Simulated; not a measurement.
# HfSi: moving one atom along a line, part 2 of 2

The task, for HfSi: measure how stiffly atom 1 (Hf) is held.

DFT PBEsol, scalar-relativistic, plane waves, PAW.

### Step 6. x = -0.100 Å

input.yaml

```yaml
crystal:
  lattice:
    - [6.8218119282, 0.0, 0.0]
    - [0.0, 3.7596398354, 0.0]
    - [0.0, 0.0, 5.2017439112]
  atoms:
    - { symbol: Hf, position: [0.1805244602, 0.25, 0.1445924747] }
    - { symbol: Hf, position: [0.3244091778, 0.75, 0.6264896848] }
    - { symbol: Hf, position: [0.6755908222, 0.25, 0.3735103152] }
    - { symbol: Hf, position: [0.8244091778, 0.75, 0.8735103152] }
    - { symbol: Si, position: [0.0430603597, 0.25, 0.6402012503] }
    - { symbol: Si, position: [0.4569396403, 0.75, 0.1402012503] }
    - { symbol: Si, position: [0.5430603597, 0.25, 0.8597987497] }
    - { symbol: Si, position: [0.9569396403, 0.75, 0.3597987497] }
basis:
  ecutwfc: 420
kpoints:
  mp_grid: { grid: [6, 10, 8] }
hamiltonian:
  xc: pbesol
scf:
  occupations: { method: gaussian, width: 0.15 }
output:
  forces: true
  stress: true
  eigenvalues: true
```

On the command line:

```sh
dft run input.yaml --threads 2 --pin off --max-ram 5120MiB --backend cpu --events-out ev --progress --plain --runs-dir out
```

Output:

```text
Warning: RAYON_NUM_THREADS=2 ignored (pool sized by the plan → 2); use --threads N
Engine: dft, x86_64-unknown-linux-gnu
Pseudopotentials: kind: paw
Pseudopotential: Hf, paw, valence charge 26, recommended cutoff 420 eV (normal), Hf.paw
Pseudopotential: Si, paw, valence charge 4, recommended cutoff 420 eV (normal), Si.paw
Functional definition: PBEsol
  exchange = pbesol_x
  correlation = pbesol_c
Crystal: 8 atoms, lattice volume = 133.412 Å³
Basis set: ecut = 420 eV, 2631 PW (Γ), exchange–correlation on 96×54×72 points (8 copies of the dense FFT grid, shifted against one another)
Bands: 72, of which v1, the nominal top of the filled ones, is band 60 counted from 1 (59 counted from 0)
Symmetry: 2 space group operations
Space group: Pm (ITA 6), of the structure as read, at distance tolerance 5.1e-5 Å
k-points: 156 of 480 (time reversal used)
Non-local potential: Hf, projectors of the file, l = 0: 3, l = 1: 2, l = 2: 2, l = 3: 3
Non-local potential: Si, projectors of the file, l = 0: 2, l = 1: 2, l = 2: 2
PAW form: soft (Blöchl's): semilocal exchange-correlation on the pseudo side does not see the compensation charge
PAW frozen core: Hf, regenerated for the run's functional, and the local potential with it (the file was generated under x = pbe(κ = 0.804, μ = 0.2195149727645171), c = pbe(β = 0.06672455060314922))
PAW frozen core: Si, regenerated for the run's functional, and the local potential with it (the file was generated under x = pbe(κ = 0.804, μ = 0.2195149727645171), c = pbe(β = 0.06672455060314922))
PAW one-centre angular grid: Hf, 590 points (default); XC on 64 Gauss nodes
PAW one-centre angular grid: Si, 110 points (default); XC on 64 Gauss nodes
Initial density: superposition of atomic densities (neutral atoms: chi_scale 0, normalization atom), corrected by the library's trained network
Initial wavefunctions: pseudopotential atomic-orbital guess
Functional: x = pbesol(κ = 0.804, μ = 0.12345679012345678), c = pbesol(β = 0.046)
SCF iter   1: F=—  HF=-64885.234312 eV  |F-HF|=—  |Δ(HF+E_count)|=         —  Δρ=4.36e-3  dr2=4.84e-2  ethr=1.77e-3  ⟨swp⟩=5.5  Hψ=38748  notcnv=0
preconditioner: auto → Kerker (q_TF=auto, 2.681 Å⁻¹)  [metal: Δε(μ)=0.021 eV  Ē_g=16.257 eV  σ=0.150 eV  W_gap=0.08  n_scr=42 (ndim 8)  ℏωp=34.0 eV  f_vac=0.000  D(μ)=1.70/eV (n_scr^D=8)]
SCF iter   2: F=—  HF=-64885.226926 eV  |F-HF|=—  |Δ(HF+E_count)|=   7.39e-3  Δρ=2.63e-3  dr2=1.71e-2  ethr=4.04e-5  ⟨swp⟩=2.0  Hψ=13695  notcnv=0
SCF iter   3: F=—  HF=-64885.222766 eV  |F-HF|=—  |Δ(HF+E_count)|=   4.16e-3  Δρ=3.86e-4  dr2=2.62e-4  ethr=1.42e-5  ⟨swp⟩=2.0  Hψ=13439  notcnv=0
SCF iter   4: F=—  HF=-64885.222687 eV  |F-HF|=—  |Δ(HF+E_count)|=   7.87e-5  Δρ=1.44e-4  dr2=4.14e-5  ethr=2.18e-7  ⟨swp⟩=2.0  Hψ=19177  notcnv=0
SCF iter   5: F=—  HF=-64885.222650 eV  |F-HF|=—  |Δ(HF+E_count)|=   3.76e-5  Δρ=7.72e-5  dr2=9.73e-6  ethr=3.45e-8  ⟨swp⟩=2.0  Hψ=19830  notcnv=0
SCF iter   6: F=—  HF=-64885.222606 eV  |F-HF|=—  |Δ(HF+E_count)|=   4.38e-5  Δρ=2.44e-5  dr2=1.41e-6  ethr=8.11e-9  ⟨swp⟩=2.0  Hψ=19795  notcnv=0
SCF iter   7: F=—  HF=-64885.222606 eV  |F-HF|=—  |Δ(HF+E_count)|=   2.78e-7  Δρ=9.80e-6  dr2=2.52e-7  ethr=1.17e-9  ⟨swp⟩=2.0  Hψ=19795  notcnv=0
SCF iter   8: F=—  HF=-64885.222605 eV  |F-HF|=—  |Δ(HF+E_count)|=   6.66e-8  Δρ=5.22e-6  dr2=6.02e-8  ethr=8.33e-11  ⟨swp⟩=10.1  Hψ=53544  notcnv=0
SCF iter   9: F=-64885.222605 eV  HF=-64885.222605 eV  |F-HF|=2.30e-9  |Δ(HF+E_count)|=   6.12e-8  Δρ=1.54e-6  dr2=4.77e-9  ethr=5.02e-11  ⟨swp⟩=4.9  Hψ=38988  notcnv=0
SCF 1 converged in 9 iterations: F = -64885.222605 eV  dr2 = 4.77e-9
SCF converged after 9 iterations
Free energy (F): -64885.222605 eV
Harris-Foulkes:  -64885.222605 eV  (|F-HF|=2.30e-9)
Internal energy: -64885.203365 eV  (E = F + TS)
E sigma→0 (E₀):  -64885.212985 eV
Entropy (-TS):   -0.019240 eV (-2.405 meV/atom)
Fermi energy:    17.873249 eV
--- Per-component energies (eV) ---
  E_band       = 125.618336
  E_kinetic    = 1873.996799
  E_local      = -22980.473374  (includes V_loc(G=0)·N_el)
  E_nonlocal   = -4851.608263
  E_hartree    = 10836.837680
  E_xc         = -1418.624512
  E_vxc        = -1263.634882  (∫ρ·V_xc dr)
  E_paw        = -29222.961817  (= ΣΔE_a)
  E_vpaw       = 5673.664612  (= ΣTr[D̂ρ^β])
  E_aug_tail   = 0.000019  (compensation charges beyond the density's cutoff)
  E_ewald      = -19127.500506
  E_core_change = 5.130609  (= ΣΔE_core)
  E_smearing   = -0.019240  (= −TS)
  E_closure    = -0.000000  (closes the sum)
  Σ components = -64885.222605   (vs F -64885.222605, Δ=0.00e0)
--- Forces (eV/Å), atoms counted from 1 ---
  atom   1  Hf    -0.23276548     0.00000000    -1.13674215
  atom   2  Hf     0.05401204     0.00000000     0.21943168
  atom   3  Hf     0.07169992     0.00000000     0.06689897
  atom   4  Hf     0.00296344     0.00000000     0.11136628
  atom   5  Si     0.03164737     0.00000000     0.55531884
  atom   6  Si     0.18640422     0.00000000     0.02955599
  atom   7  Si    -0.00798912     0.00000000     0.05728875
  atom   8  Si    -0.10596930     0.00000000     0.09688158
  max |Σ_I F_I| component: 3.09e-6 eV/Å
--- Stress (GPa, compression-positive) ---
        0.165225       0.000000      -0.581515
        0.000000       0.644087       0.000000
       -0.581515       0.000000      -0.122550
  P = ⅓ Tr σ = 0.2289 GPa (2.289 kbar)
--- Band table (eV; the first three rows and the last of 156) ---
  k-point 0: bands = ["-43.8509", "-43.8318", "-43.8238", "-43.8111", "-12.7448", "-12.7408", "-12.7013", "-12.6275", "-12.6189", "-12.5840", "-12.5498", "-12.4852", "-12.4464", "-12.4319", "-12.4207", "-12.3625", "5.6879", "6.1306", "6.1440", "6.1462", "6.1464", "6.1508", "6.1537", "6.1569", "6.1595", "6.1625", "6.1631", "6.1635", "6.1674", "6.1685", "6.1690", "6.1714", "6.1731", "6.1744", "6.1783", "6.1806", "6.1810", "6.1824", "6.1878", "6.1898", "6.1941", "6.1965", "6.2033", "6.2048", "6.2315", "7.6764", "10.6976", "10.9637", "12.5945", "13.4882", "13.5198", "13.9842", "15.0343", "15.1662", "15.4910", "15.7614", "17.0530", "17.2719", "17.5203", "17.5373", "18.2239", "18.5261", "18.8018", "19.2100", "19.2628", "19.8001", "19.8747", "20.4347", "21.2845", "21.7231", "21.9153", "22.1209"]
  k-point 1: bands = ["-43.8502", "-43.8315", "-43.8240", "-43.8118", "-12.7633", "-12.7233", "-12.6795", "-12.6400", "-12.6223", "-12.5714", "-12.5458", "-12.4904", "-12.4511", "-12.4361", "-12.4238", "-12.3694", "5.7674", "6.1301", "6.1424", "6.1464", "6.1473", "6.1502", "6.1537", "6.1559", "6.1591", "6.1617", "6.1625", "6.1645", "6.1663", "6.1684", "6.1687", "6.1715", "6.1738", "6.1741", "6.1790", "6.1807", "6.1821", "6.1829", "6.1888", "6.1888", "6.1948", "6.1965", "6.2035", "6.2062", "6.2411", "7.6423", "10.6774", "11.0779", "12.1446", "13.4189", "13.9856", "14.0089", "14.8853", "15.2797", "15.3256", "15.8670", "17.2005", "17.3713", "17.3718", "17.5475", "18.0958", "18.4117", "18.8930", "19.0328", "19.2631", "19.8702", "19.8812", "20.4199", "21.1232", "21.2568", "21.7774", "22.6655"]
  k-point 2: bands = ["-43.8485", "-43.8313", "-43.8242", "-43.8135", "-12.7737", "-12.6966", "-12.6796", "-12.6315", "-12.6075", "-12.5631", "-12.5353", "-12.5042", "-12.4685", "-12.4481", "-12.4272", "-12.3870", "5.9657", "6.1293", "6.1390", "6.1464", "6.1489", "6.1501", "6.1520", "6.1538", "6.1571", "6.1608", "6.1629", "6.1654", "6.1655", "6.1674", "6.1686", "6.1721", "6.1733", "6.1736", "6.1810", "6.1814", "6.1837", "6.1840", "6.1884", "6.1910", "6.1955", "6.1966", "6.2047", "6.2084", "6.2954", "7.5207", "10.6242", "11.4022", "11.5375", "13.2510", "14.0125", "14.6482", "14.7499", "14.9702", "15.4636", "15.9875", "16.9765", "17.4824", "17.5806", "17.6653", "17.7121", "18.3988", "18.5380", "19.3042", "19.3087", "19.5990", "20.0872", "20.2576", "20.9044", "21.3091", "21.6120", "21.8037"]
  k-point 155: bands = ["-43.8425", "-43.8267", "-43.8207", "-43.8199", "-12.7563", "-12.7514", "-12.7509", "-12.7484", "-12.5841", "-12.5793", "-12.5636", "-12.5580", "-12.4425", "-12.4378", "-12.4264", "-12.4096", "6.1376", "6.1420", "6.1446", "6.1471", "6.1490", "6.1517", "6.1546", "6.1596", "6.1613", "6.1628", "6.1639", "6.1659", "6.1670", "6.1688", "6.1717", "6.1718", "6.1731", "6.1742", "6.1793", "6.1826", "6.1839", "6.1852", "6.1881", "6.1894", "6.1936", "6.1949", "6.1987", "6.2009", "9.0759", "9.0818", "9.1247", "9.1254", "12.7943", "12.8071", "12.8406", "12.9005", "15.1259", "15.1411", "15.2299", "15.2469", "16.1168", "16.1337", "16.1561", "16.1932", "19.7272", "19.8101", "19.8880", "19.9944", "20.6786", "20.8366", "20.8850", "20.9828", "21.6134", "21.6906", "21.7367", "21.8858"]
```

Run time: 2.3 min. Hardware: 2 threads of Intel Xeon at 2.50GHz (Skylake/Cascade Lake), shared host; peak memory 1.2 GiB.

### Step 7. All points together

Collected from the runs (energy zero: the undisturbed cell):

```tsv
x (Å)	ΔE (meV/cell)	force on the moved atoms (eV/Å)	pressure (GPa)
-0.300	498.2	3.218	1.7
-0.100	58.6	1.149	0.2
0.000	0.0	0.003	0.0
0.200	263.8	-2.782	0.8
```

### Step 8. Outcome

This closing draws on all 2 parts.

```
                                                        quantity        value
force constant along x, from the points at -0.100, 0 and 0.200 Å  12.28 eV/Å²
```

**Reading.** The restoring force grows by 12.28 eV/Å per Å near the site; for the mass of Hf against a rigid frame that is a vibration of about 137 cm⁻¹. The step of 0.20 Å is wide, so anharmonic terms mix in. The undisturbed cell stays the lowest of the sampled points. The runs treat Hf without spin-orbit coupling.
